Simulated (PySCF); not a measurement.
# LiI at other levels of theory

Aim: see what other levels and later steps give for LiI.

Program: PySCF 2.14.0. Level of theory: each script names its method and basis. These are calculated values, not measurements.

3 further runs of the same task are left out: 2 for a known fault of the program, 1 that didn't finish.

## Step 1: Where the work starts

LiI: 2 atoms, charge 0, spin multiplicity 1.

Bond lengths: Li1–I2 2.413 Å.

## Step 2: Base script

Contents of input.py:

```python
from pyscf import gto, scf, mcscf

mol = gto.M(
    atom='Li 0 0 0; I 0 0 2.413',
    basis='def2-svp',
    ecp={'I': 'def2-svp'},
    charge=0,
    spin=0,
    verbose=4,
)
mf = scf.ROHF(mol)
mf.kernel()
mc = mcscf.CASCI(mf, 5, 4)
mc.kernel()
mc.analyze()
mf.dip_moment()
print('orbital energies (hartree):', mf.mo_energy[..., max(0, mol.nelec[1]-3):mol.nelec[0]+3].round(4))
```

The run is started by

```sh
$ OMP_NUM_THREADS=1 python input.py
```

The log of the run:

```text
PySCF version 2.14.0

[INPUT] verbose = 4
[INPUT] num. atoms = 2
[INPUT] num. electrons = 28
[INPUT] charge = 0
[INPUT] spin (= nelec alpha-beta = 2S) = 0
[INPUT] symmetry False subgroup None
[INPUT] Mole.unit = angstrom
[INPUT] Symbol           X                Y                Z      unit          X                Y                Z       unit  Magmom
[INPUT]  1 Li     0.000000000000   0.000000000000   0.000000000000 AA    0.000000000000   0.000000000000   0.000000000000 Bohr   0.0
[INPUT]  2 I      0.000000000000   0.000000000000   2.413000000000 AA    0.000000000000   0.000000000000   4.559909138575 Bohr   0.0

nuclear repulsion = 16.4476961537505
number of shells = 15
number of NR pGTOs = 77
number of NR cGTOs = 35
basis = def2-svp
ecp = {'I': 'def2-svp'}

******** <class 'pyscf.scf.rohf.ROHF'> ********
method = ROHF
initial guess = minao
damping factor = 0
level_shift factor = 0
DIIS = <class 'pyscf.scf.diis.CDIIS'>
diis_start_cycle = 1
diis_space = 8
diis_damp = 0
SCF conv_tol = 1e-09
SCF conv_tol_grad = None
SCF max_cycles = 50
direct_scf = True
direct_scf_tol = 1e-13
num. doubly occ = 14  num. singly occ = 0
Set gradient conv threshold to 3.16228e-05
init E= -272.071838899531
  HOMO = -1.23867833664396  LUMO = -0.389869393484391  gap/eV = 23.09727
cycle= 1 E= -303.245367262256  delta_E= -31.2  |g|= 2.13  |ddm|= 5.22
  HOMO = -0.0613550276518618  LUMO = -0.0180863745630599  gap/eV = 1.17740
cycle= 2 E= -304.013722627413  delta_E= -0.768  |g|= 0.917  |ddm|= 3.34
  HOMO = -0.323508115634633  LUMO = 0.00236547485639615  gap/eV = 8.86747
cycle= 3 E= -304.176180943504  delta_E= -0.162  |g|= 0.074  |ddm|= 0.847
  HOMO = -0.315156539683571  LUMO = -0.00779124501914641  gap/eV = 8.36384
cycle= 4 E= -304.178585172068  delta_E= -0.0024  |g|= 0.0151  |ddm|= 0.12
  HOMO = -0.315613337248563  LUMO = -0.00688734883036091  gap/eV = 8.40086
cycle= 5 E= -304.178795565576  delta_E= -0.00021  |g|= 0.00492  |ddm|= 0.0256
  HOMO = -0.315064606954402  LUMO = -0.00755647181796437  gap/eV = 8.36772
cycle= 6 E= -304.178825905989  delta_E= -3.03e-05  |g|= 0.00103  |ddm|= 0.011
  HOMO = -0.314683968975307  LUMO = -0.00758301496003089  gap/eV = 8.35664
cycle= 7 E= -304.178827403406  delta_E= -1.5e-06  |g|= 0.000172  |ddm|= 0.0025
  HOMO = -0.314671383343652  LUMO = -0.00759067130691271  gap/eV = 8.35609
cycle= 8 E= -304.178827441411  delta_E= -3.8e-08  |g|= 3.02e-05  |ddm|= 0.000419
  HOMO = -0.31467740225866  LUMO = -0.00758849662268712  gap/eV = 8.35631
cycle= 9 E= -304.178827442555  delta_E= -1.14e-09  |g|= 6.37e-06  |ddm|= 9.06e-05
  HOMO = -0.314676036801302  LUMO = -0.00758911055467681  gap/eV = 8.35626
cycle= 10 E= -304.178827442613  delta_E= -5.86e-11  |g|= 1.69e-06  |ddm|= 2.1e-05
  HOMO = -0.314676101875417  LUMO = -0.00758911286457309  gap/eV = 8.35626
Extra cycle  E= -304.178827442616  delta_E= -3.07e-12  |g|= 7.65e-07  |ddm|= 3.75e-06
converged SCF energy = -304.178827442616

******** <class 'pyscf.mcscf.casci.CASCI'> ********
CAS (2e+2e, 5o), ncore = 12, nvir = 18
natorb = False
canonicalization = True
sorting_mo_energy = False
******** <class 'pyscf.fci.direct_spin1.FCISolver'> ********
max. cycles = 200
conv_tol = 1e-08
davidson only = False
linear dependence = 1e-12
level shift = 0.001
max iter space = 12
nroots = 1
pspace_size = 400
spin = None
Density matrix diagonal elements [1.99908042e+00 1.99997967e+00 1.27977814e-05 6.84218433e-06
 9.20266604e-04]
CASCI converged
CASCI E = -304.179151942849  E(CI) = -3.30049270566599  S^2 = 0.0000000
Natural occ [1.99998162e+00 1.99911640e+00 8.82336397e-04 1.75693382e-05
 2.07062748e-06]
Natural orbital (expansion on meta-Lowdin AOs) in CAS space
               #1        #2        #3        #4        #5
0 Li 1s         -0.00000   0.00000   0.00000  -0.00731   0.00916
0 Li 2s         -0.00000  -0.00000  -0.00000   0.59221  -0.60204
0 Li 3s          0.00000  -0.00000  -0.00000   0.78813   0.51460
0 Li 2px         0.04643  -0.23027  -0.92202  -0.00000  -0.00000
0 Li 2py        -0.22625  -0.04726  -0.18922   0.00000   0.00000
0 Li 2pz         0.00000   0.00000  -0.00000   0.02618  -0.53966
0 Li 3px         0.00344  -0.01761  -0.19560   0.00000   0.00000
0 Li 3py        -0.01676  -0.00361  -0.04014   0.00000   0.00000
0 Li 3pz         0.00000  -0.00000  -0.00000   0.00037  -0.13874
1 I 4s          -0.00000  -0.00000  -0.00000   0.00025  -0.00029
1 I 5s          -0.00000   0.00000  -0.00000   0.11130  -0.10442
1 I 6s          -0.00000  -0.00000  -0.00000   0.03459  -0.08538
1 I 7s           0.00000  -0.00000  -0.00000  -0.01147   0.09655
1 I 4px         -0.00000   0.00000  -0.00000   0.00453  -0.03228
1 I 4py          0.02403  -0.11705   0.00438   0.00000  -0.00000
1 I 4pz         -0.11707  -0.02402   0.00090  -0.00000  -0.00000
1 I 5px         -0.00000  -0.00000  -0.00000  -0.00189   0.04283
1 I 5py         -0.01008   0.04910   0.00142  -0.00000   0.00000
1 I 5pz          0.04909   0.01008   0.00029   0.00000   0.00000
1 I 6px         -0.00000  -0.00000  -0.00000  -0.01503   0.02286
1 I 6py          0.19363  -0.94249   0.23381   0.00000   0.00000
1 I 6pz         -0.94350  -0.19342   0.04798  -0.00000  -0.00000
1 I 7px         -0.00000   0.00000   0.00000  -0.11028   0.17530
1 I 7py         -0.00712   0.03499   0.06723   0.00000   0.00000
1 I 7pz          0.03470   0.00718   0.01380  -0.00000  -0.00000
1 I 4dxy         0.01391   0.00292   0.01525  -0.00000  -0.00000
1 I 4dyz        -0.00000   0.00000  -0.00000   0.01885   0.01611
1 I 4dz^2       -0.00285   0.01423   0.07431   0.00000   0.00000
1 I 4dxz        -0.00000  -0.00000  -0.00000  -0.00000   0.00000
1 I 4dx2-y2     -0.00000   0.00000   0.00000  -0.00000   0.00000
1 I 5dxy        -0.02007  -0.00419  -0.01652   0.00000  -0.00000
1 I 5dyz         0.00000  -0.00000  -0.00000  -0.03013  -0.01630
1 I 5dz^2       -0.00412   0.02042   0.08052   0.00000  -0.00000
1 I 5dxz        -0.00000   0.00000  -0.00000   0.00000   0.00000
1 I 5dx2-y2     -0.00000  -0.00000  -0.00000   0.00000  -0.00000
<mo_coeff-mcscf|mo_coeff-hf>  1      1        1.00000000
<mo_coeff-mcscf|mo_coeff-hf>  2      2        1.00000000
<mo_coeff-mcscf|mo_coeff-hf>  3      3        0.78543602
<mo_coeff-mcscf|mo_coeff-hf>  3      4        0.61894286
<mo_coeff-mcscf|mo_coeff-hf>  4      3       -0.61894286
<mo_coeff-mcscf|mo_coeff-hf>  4      4        0.78543602
<mo_coeff-mcscf|mo_coeff-hf>  5      5        1.00000000
<mo_coeff-mcscf|mo_coeff-hf>  6      6        0.99994662
<mo_coeff-mcscf|mo_coeff-hf>  7      7        0.84926584
<mo_coeff-mcscf|mo_coeff-hf>  7      8        0.52796547
<mo_coeff-mcscf|mo_coeff-hf>  8      7       -0.52796547
<mo_coeff-mcscf|mo_coeff-hf>  8      8        0.84926584
<mo_coeff-mcscf|mo_coeff-hf>  9      9       -0.40759078
<mo_coeff-mcscf|mo_coeff-hf>  9      10       0.91316469
<mo_coeff-mcscf|mo_coeff-hf>  10     9        0.91311595
<mo_coeff-mcscf|mo_coeff-hf>  10     10       0.40756902
<mo_coeff-mcscf|mo_coeff-hf>  11     11       0.99999984
<mo_coeff-mcscf|mo_coeff-hf>  12     12       0.99999984
<mo_coeff-mcscf|mo_coeff-hf>  13     13       1.00000000
<mo_coeff-mcscf|mo_coeff-hf>  14     14       1.00000000
<mo_coeff-mcscf|mo_coeff-hf>  15     15       1.00000000
<mo_coeff-mcscf|mo_coeff-hf>  16     16       1.00000000
<mo_coeff-mcscf|mo_coeff-hf>  17     17       1.00000000
<mo_coeff-mcscf|mo_coeff-hf>  18     18       0.99999993
<mo_coeff-mcscf|mo_coeff-hf>  19     19       0.99999972
<mo_coeff-mcscf|mo_coeff-hf>  20     20       0.99999077
<mo_coeff-mcscf|mo_coeff-hf>  21     21       0.99999128
<mo_coeff-mcscf|mo_coeff-hf>  22     22       0.98334462
<mo_coeff-mcscf|mo_coeff-hf>  23     23       0.98334389
<mo_coeff-mcscf|mo_coeff-hf>  24     24       0.96790464
<mo_coeff-mcscf|mo_coeff-hf>  25     25       0.96790276
<mo_coeff-mcscf|mo_coeff-hf>  26     27       0.92107722
<mo_coeff-mcscf|mo_coeff-hf>  27     26       0.92107720
<mo_coeff-mcscf|mo_coeff-hf>  28     28       0.88218538
<mo_coeff-mcscf|mo_coeff-hf>  28     29       0.47077520
<mo_coeff-mcscf|mo_coeff-hf>  29     28      -0.47077363
<mo_coeff-mcscf|mo_coeff-hf>  29     29       0.88218243
<mo_coeff-mcscf|mo_coeff-hf>  30     30       0.99999812
<mo_coeff-mcscf|mo_coeff-hf>  31     31       0.99999905
<mo_coeff-mcscf|mo_coeff-hf>  32     32       0.89907872
<mo_coeff-mcscf|mo_coeff-hf>  32     33       0.43778699
<mo_coeff-mcscf|mo_coeff-hf>  33     32      -0.43778699
<mo_coeff-mcscf|mo_coeff-hf>  33     33       0.89907872
<mo_coeff-mcscf|mo_coeff-hf>  34     34       1.00000000
<mo_coeff-mcscf|mo_coeff-hf>  35     35       1.00000000
** Largest CI components **
  [alpha occ-orbitals] [beta occ-orbitals]            CI coefficient
  [0 1]                [0 1]                           0.999755110269
 ** Mulliken pop on meta-lowdin orthogonal AOs  **
 ** Mulliken pop  **
pop of  0 Li 1s           1.99917
pop of  0 Li 2s           0.35122
pop of  0 Li 3s           0.06049
pop of  0 Li 2px          0.11491
pop of  0 Li 2py          0.11072
pop of  0 Li 2pz          0.18187
pop of  0 Li 3px          0.00077
pop of  0 Li 3py          0.00069
pop of  0 Li 3pz          0.05776
pop of  1 I 4s            1.78261
pop of  1 I 5s            1.91313
pop of  1 I 6s            0.07969
pop of  1 I 7s            0.17889
pop of  1 I 4px           0.03152
pop of  1 I 4py           0.42071
pop of  1 I 4pz           0.42073
pop of  1 I 5px           1.81473
pop of  1 I 5py           1.61248
pop of  1 I 5pz           1.61248
pop of  1 I 6px           0.25213
pop of  1 I 6py           1.85102
pop of  1 I 6pz           1.85536
pop of  1 I 7px           1.30836
pop of  1 I 7py           0.00282
pop of  1 I 7pz           0.00278
pop of  1 I 4dxy          1.76451
pop of  1 I 4dyz          1.76488
pop of  1 I 4dz^2         1.76453
pop of  1 I 4dxz          1.76522
pop of  1 I 4dx2-y2       1.99816
pop of  1 I 5dxy          0.23272
pop of  1 I 5dyz          0.22356
pop of  1 I 5dz^2         0.23276
pop of  1 I 5dxz          0.23478
pop of  1 I 5dx2-y2       0.00184
 ** Mulliken atomic charges  **
charge of    0Li =      0.12240
charge of    1I =     -0.12240
Mulliken spin population analysis on meta-Lowdin AOs:
 ** Mulliken pop on meta-lowdin orthogonal AOs  **
 ** Mulliken pop  **
pop of  0 Li 1s           0.00000
pop of  0 Li 2s           0.00000
pop of  0 Li 3s           0.00000
pop of  0 Li 2px         -0.00000
pop of  0 Li 2py          0.00000
pop of  0 Li 2pz          0.00000
pop of  0 Li 3px         -0.00000
pop of  0 Li 3py          0.00000
pop of  0 Li 3pz         -0.00000
pop of  1 I 4s           -0.00000
pop of  1 I 5s           -0.00000
pop of  1 I 6s           -0.00000
pop of  1 I 7s            0.00000
pop of  1 I 4px           0.00000
pop of  1 I 4py          -0.00000
pop of  1 I 4pz           0.00000
pop of  1 I 5px           0.00000
pop of  1 I 5py           0.00000
pop of  1 I 5pz           0.00000
pop of  1 I 6px           0.00000
pop of  1 I 6py           0.00000
pop of  1 I 6pz           0.00000
pop of  1 I 7px          -0.00000
pop of  1 I 7py          -0.00000
pop of  1 I 7pz           0.00000
pop of  1 I 4dxy          0.00000
pop of  1 I 4dyz          0.00000
pop of  1 I 4dz^2        -0.00000
pop of  1 I 4dxz          0.00000
pop of  1 I 4dx2-y2       0.00000
pop of  1 I 5dxy          0.00000
pop of  1 I 5dyz          0.00000
pop of  1 I 5dz^2        -0.00000
pop of  1 I 5dxz          0.00000
pop of  1 I 5dx2-y2       0.00000
 ** Mulliken atomic charges  **
charge of    0Li =      3.00000
charge of    1I =     25.00000
spop of 0 Li 1s         0.00000
spop of 0 Li 2s         0.00000
spop of 0 Li 3s         0.00000
spop of 0 Li 2px       -0.00000
spop of 0 Li 2py        0.00000
spop of 0 Li 2pz        0.00000
spop of 0 Li 3px       -0.00000
spop of 0 Li 3py        0.00000
spop of 0 Li 3pz       -0.00000
spop of 1 I 4s         -0.00000
spop of 1 I 5s         -0.00000
spop of 1 I 6s         -0.00000
spop of 1 I 7s          0.00000
spop of 1 I 4px         0.00000
spop of 1 I 4py        -0.00000
spop of 1 I 4pz         0.00000
spop of 1 I 5px         0.00000
spop of 1 I 5py         0.00000
spop of 1 I 5pz         0.00000
spop of 1 I 6px         0.00000
spop of 1 I 6py         0.00000
spop of 1 I 6pz         0.00000
spop of 1 I 7px        -0.00000
spop of 1 I 7py        -0.00000
spop of 1 I 7pz         0.00000
spop of 1 I 4dxy        0.00000
spop of 1 I 4dyz        0.00000
spop of 1 I 4dz^2      -0.00000
spop of 1 I 4dxz        0.00000
spop of 1 I 4dx2-y2     0.00000
spop of 1 I 5dxy        0.00000
spop of 1 I 5dyz        0.00000
spop of 1 I 5dz^2      -0.00000
spop of 1 I 5dxz        0.00000
spop of 1 I 5dx2-y2     0.00000
Mulliken atomic spins:
spin of  0Li =      0.00000
spin of  1I =      0.00000
Dipole moment(X, Y, Z, Debye):  0.00000, -0.00000, -7.89621
orbital energies (hartree): [-0.3456 -0.3147 -0.3147 -0.0076  0.0907  0.1016]
```

Run time: 0.85 s. Hardware: 1 thread of Intel Xeon Platinum 8488C, shared host; peak memory 0.12 GiB.

In short: E(SCF) = -304.178827 Eh, 10 cycles, E(CAS) − E(SCF) = -0.00032 Eh, μ = 7.90 D (of the SCF density).

The bond length is a typed value, not an optimised one.

Natural occupations of the active orbitals: 2.00, 2.00, 0.00, 0.00, 0.00. All lie within 0.1 of a whole number.

## Step 3: SCF alone

Run 1 changes step after the SCF: casci → none.

Edit input.py of step 2 so:

```diff
@@ -1,2 +1,2 @@
-from pyscf import gto, scf, mcscf
+from pyscf import gto, scf
 
@@ -12,5 +12,2 @@
 mf.kernel()
-mc = mcscf.CASCI(mf, 5, 4)
-mc.kernel()
-mc.analyze()
 mf.dip_moment()
```

The run is started by

```sh
$ OMP_NUM_THREADS=1 python input.py
```

The log of the run (excerpt; [...] marks lines left out):

```text
[lines on the frontier levels of each cycle are left out]
[... 36 set-up lines left out, the same as in an earlier log ...]
init E= -272.071838899531
cycle= 1 E= -303.245367262256  delta_E= -31.2  |g|= 2.13  |ddm|= 5.22
cycle= 2 E= -304.013722627413  delta_E= -0.768  |g|= 0.917  |ddm|= 3.34
cycle= 3 E= -304.176180943504  delta_E= -0.162  |g|= 0.074  |ddm|= 0.847
cycle= 4 E= -304.178585172068  delta_E= -0.0024  |g|= 0.0151  |ddm|= 0.12
cycle= 5 E= -304.178795565576  delta_E= -0.00021  |g|= 0.00492  |ddm|= 0.0256
cycle= 6 E= -304.178825905989  delta_E= -3.03e-05  |g|= 0.00103  |ddm|= 0.011
cycle= 7 E= -304.178827403406  delta_E= -1.5e-06  |g|= 0.000172  |ddm|= 0.0025
cycle= 8 E= -304.178827441411  delta_E= -3.8e-08  |g|= 3.02e-05  |ddm|= 0.000419
cycle= 9 E= -304.178827442555  delta_E= -1.14e-09  |g|= 6.37e-06  |ddm|= 9.06e-05
cycle= 10 E= -304.178827442613  delta_E= -5.86e-11  |g|= 1.69e-06  |ddm|= 2.1e-05
Extra cycle  E= -304.178827442616  delta_E= -3.07e-12  |g|= 7.65e-07  |ddm|= 3.75e-06
converged SCF energy = -304.178827442616
Dipole moment(X, Y, Z, Debye):  0.00000, -0.00000, -7.89621
orbital energies (hartree): [-0.3456 -0.3147 -0.3147 -0.0076  0.0907  0.1016]
```

Run time: 0.58 s. Hardware: 1 thread of Intel Xeon Platinum 8488C, shared host.

Result: E(SCF) = -304.178827 Eh (no change), 10 cycles, μ = 7.90 D.

## Step 4: MP2

Run 2 changes step after the SCF: casci → mp2; frozen orbitals: none → 4.

Edit input.py of step 2 so:

```diff
@@ -1,2 +1,2 @@
-from pyscf import gto, scf, mcscf
+from pyscf import gto, scf, mp
 
@@ -12,5 +12,3 @@
 mf.kernel()
-mc = mcscf.CASCI(mf, 5, 4)
-mc.kernel()
-mc.analyze()
+mp.MP2(mf, frozen=4).kernel()
 mf.dip_moment()
```

The run is started by

```sh
$ OMP_NUM_THREADS=1 python input.py
```

The log of the run (excerpt; [...] marks lines left out):

```text
[lines on the frontier levels of each cycle are left out]
[... 36 set-up lines left out, the same as in an earlier log ...]
init E= -272.071838899531
cycle= 1 E= -303.245367262256  delta_E= -31.2  |g|= 2.13  |ddm|= 5.22
cycle= 2 E= -304.013722627413  delta_E= -0.768  |g|= 0.917  |ddm|= 3.34
cycle= 3 E= -304.176180943504  delta_E= -0.162  |g|= 0.074  |ddm|= 0.847
cycle= 4 E= -304.178585172068  delta_E= -0.0024  |g|= 0.0151  |ddm|= 0.12
cycle= 5 E= -304.178795565576  delta_E= -0.00021  |g|= 0.00492  |ddm|= 0.0256
cycle= 6 E= -304.178825905989  delta_E= -3.03e-05  |g|= 0.00103  |ddm|= 0.011
cycle= 7 E= -304.178827403406  delta_E= -1.5e-06  |g|= 0.000172  |ddm|= 0.0025
cycle= 8 E= -304.178827441411  delta_E= -3.8e-08  |g|= 3.02e-05  |ddm|= 0.000419
cycle= 9 E= -304.178827442555  delta_E= -1.14e-09  |g|= 6.37e-06  |ddm|= 9.06e-05
cycle= 10 E= -304.178827442613  delta_E= -5.86e-11  |g|= 1.69e-06  |ddm|= 2.1e-05
Extra cycle  E= -304.178827442616  delta_E= -3.07e-12  |g|= 7.65e-07  |ddm|= 3.75e-06
converged SCF energy = -304.178827442616

WARN: RMP2 method does not support ROHF method. ROHF object is converted to UHF object and UMP2 method is called.

******** <class 'pyscf.mp.ump2.UMP2'> ********
nocc = (np.int64(10), np.int64(10)), nmo = (31, 31)
frozen orbitals 4
E(UMP2) = -304.303368090543  E_corr = -0.124540647927058
E(SCS-UMP2) = -304.295229799168  E_corr = -0.116402356552145
E_corr(same-spin) = -0.038130485723452
E_corr(oppo-spin) = -0.0864101622036064
Dipole moment(X, Y, Z, Debye):  0.00000, -0.00000, -7.89621
orbital energies (hartree): [-0.3456 -0.3147 -0.3147 -0.0076  0.0907  0.1016]
```

It took 0.71 s on 1 thread of Intel Xeon Platinum 8488C, shared host.

Outcome: E(SCF) = -304.178827 Eh (no change), 10 cycles, E(MP2) − E(SCF) = -0.12454 Eh, μ = 7.90 D (of the SCF density).

## Step 5: Pbe0 (ROKS)

Run 3 changes functional: none (Hartree–Fock) → pbe0; SCF type: ROHF → ROKS; step after the SCF: casci → analyze.

Edit input.py of step 2 so:

```diff
@@ -1,2 +1,2 @@
-from pyscf import gto, scf, mcscf
+from pyscf import gto, dft
 
@@ -10,7 +10,5 @@
 )
-mf = scf.ROHF(mol)
+mf = dft.ROKS(mol, xc='pbe0')
 mf.kernel()
-mc = mcscf.CASCI(mf, 5, 4)
-mc.kernel()
-mc.analyze()
+mf.mulliken_pop()
 mf.dip_moment()
```

The run is started by

```sh
$ OMP_NUM_THREADS=1 python input.py
```

The log of the run:

```text
[... 20 set-up lines left out, the same as in an earlier log ...]
******** <class 'pyscf.dft.roks.ROKS'> ********
method = ROKS
[... 13 set-up lines left out, the same as in an earlier log ...]
XC library pyscf.dft.libxc version 7.0.0
    S. Lehtola, C. Steigemann, M. J.T. Oliveira, and M. A.L. Marques.,  SoftwareX 7, 1–5 (2018)
XC functionals = pbe0
    C. Adamo and V. Barone.,  J. Chem. Phys. 110, 6158 (1999)
    M. Ernzerhof and G. E. Scuseria.,  J. Chem. Phys. 110, 5029 (1999)
radial grids:
    Treutler-Ahlrichs [JCP 102, 346 (1995); DOI:10.1063/1.469408] (M4) radial grids
[... 1 set-up line left out, the same as in an earlier log ...]
becke partition: Becke, JCP 88, 2547 (1988); DOI:10.1063/1.454033
pruning grids: <function nwchem_prune>
grids dens level: 3
symmetrized grids: False
atomic radii adjust function: <function treutler_atomic_radii_adjust>
small_rho_cutoff = 0
[... 1 set-up line left out, the same as in an earlier log ...]
tot grids = 35680
init E= -274.02841111354
  HOMO = -1.23155920553177  LUMO = -0.501746796444451  gap/eV = 19.85921
cycle= 1 E= -303.883372235633  delta_E= -29.9  |g|= 2.82  |ddm|=  5.8
  HOMO = 0.00705493963177872  LUMO = 0.0223971411231902  gap/eV = 0.41748
cycle= 2 E= -301.118625868385  delta_E= 2.76  |g|= 3.03  |ddm|= 5.15
  HOMO = -0.473137313565884  LUMO = -0.0168490882727532  gap/eV = 12.41624
cycle= 3 E= -305.061230675401  delta_E= -3.94  |g|= 0.685  |ddm|= 3.16
  HOMO = -0.217988323807123  LUMO = -0.0485984423540158  gap/eV = 4.60933
cycle= 4 E= -305.257806942336  delta_E= -0.197  |g|= 0.253  |ddm|= 1.22
  HOMO = -0.210438555718707  LUMO = -0.051488347103227  gap/eV = 4.32526
cycle= 5 E= -305.278725925482  delta_E= -0.0209  |g|= 0.0561  |ddm|= 0.243
  HOMO = -0.224847443012058  LUMO = -0.057525741555069  gap/eV = 4.55306
cycle= 6 E= -305.279677319335  delta_E= -0.000951  |g|= 0.00965  |ddm|= 0.0742
  HOMO = -0.2272594030786  LUMO = -0.0559759350849092  gap/eV = 4.66086
cycle= 7 E= -305.279722479518  delta_E= -4.52e-05  |g|= 0.000811  |ddm|= 0.014
  HOMO = -0.227044193619577  LUMO = -0.0560550136612425  gap/eV = 4.65285
cycle= 8 E= -305.279722801646  delta_E= -3.22e-07  |g|= 4.83e-05  |ddm|= 0.00134
  HOMO = -0.227027173380355  LUMO = -0.0560388727971421  gap/eV = 4.65283
cycle= 9 E= -305.27972280327  delta_E= -1.62e-09  |g|= 6.11e-06  |ddm|= 0.000102
  HOMO = -0.22702795519072  LUMO = -0.0560378003642867  gap/eV = 4.65288
cycle= 10 E= -305.279722803296  delta_E= -2.61e-11  |g|= 7.94e-07  |ddm|= 1.12e-05
  HOMO = -0.227028266260553  LUMO = -0.0560376898874102  gap/eV = 4.65289
Extra cycle  E= -305.279722803296  delta_E= -3.41e-13  |g|= 8.24e-07  |ddm|= 2.05e-06
converged SCF energy = -305.279722803296
 ** Mulliken pop  **
pop of  0 Li 1s           1.98947
pop of  0 Li 2s           0.17540
pop of  0 Li 3s          -0.02538
pop of  0 Li 2px          0.01194
pop of  0 Li 2py          0.01194
pop of  0 Li 2pz          0.06549
pop of  0 Li 3px          0.06803
pop of  0 Li 3py          0.06803
pop of  0 Li 3pz          0.04080
pop of  1 I 4s            1.82770
pop of  1 I 5s            0.22010
pop of  1 I 6s            1.28376
pop of  1 I 7s            0.64658
pop of  1 I 4px           0.97670
pop of  1 I 4py           0.97670
pop of  1 I 4pz           0.97901
pop of  1 I 5px           1.04134
pop of  1 I 5py           1.04134
pop of  1 I 5pz           1.03788
pop of  1 I 6px           0.87277
pop of  1 I 6py           0.87277
pop of  1 I 6pz           0.84896
pop of  1 I 7px           1.02743
pop of  1 I 7py           1.02743
pop of  1 I 7pz           0.90442
pop of  1 I 4dxy          1.95983
pop of  1 I 4dyz          1.95903
pop of  1 I 4dz^2         1.95826
pop of  1 I 4dxz          1.95903
pop of  1 I 4dx2-y2       1.95983
pop of  1 I 5dxy          0.04017
pop of  1 I 5dyz          0.04276
pop of  1 I 5dz^2         0.04756
pop of  1 I 5dxz          0.04276
pop of  1 I 5dx2-y2       0.04017
 ** Mulliken atomic charges  **
charge of    0Li =      0.59429
charge of    1I =     -0.59429
Dipole moment(X, Y, Z, Debye):  0.00000, -0.00000, -7.42891
orbital energies (hartree): [-0.2564 -0.227  -0.227  -0.056   0.0229  0.0229]
```

It took 1.9 s on 1 thread of Intel Xeon Platinum 8488C, shared host; peak memory 0.16 GiB.

Result: E(SCF) = -305.279723 Eh, 10 cycles, μ = 7.43 D.

(Part 1 of 2 ends here.)
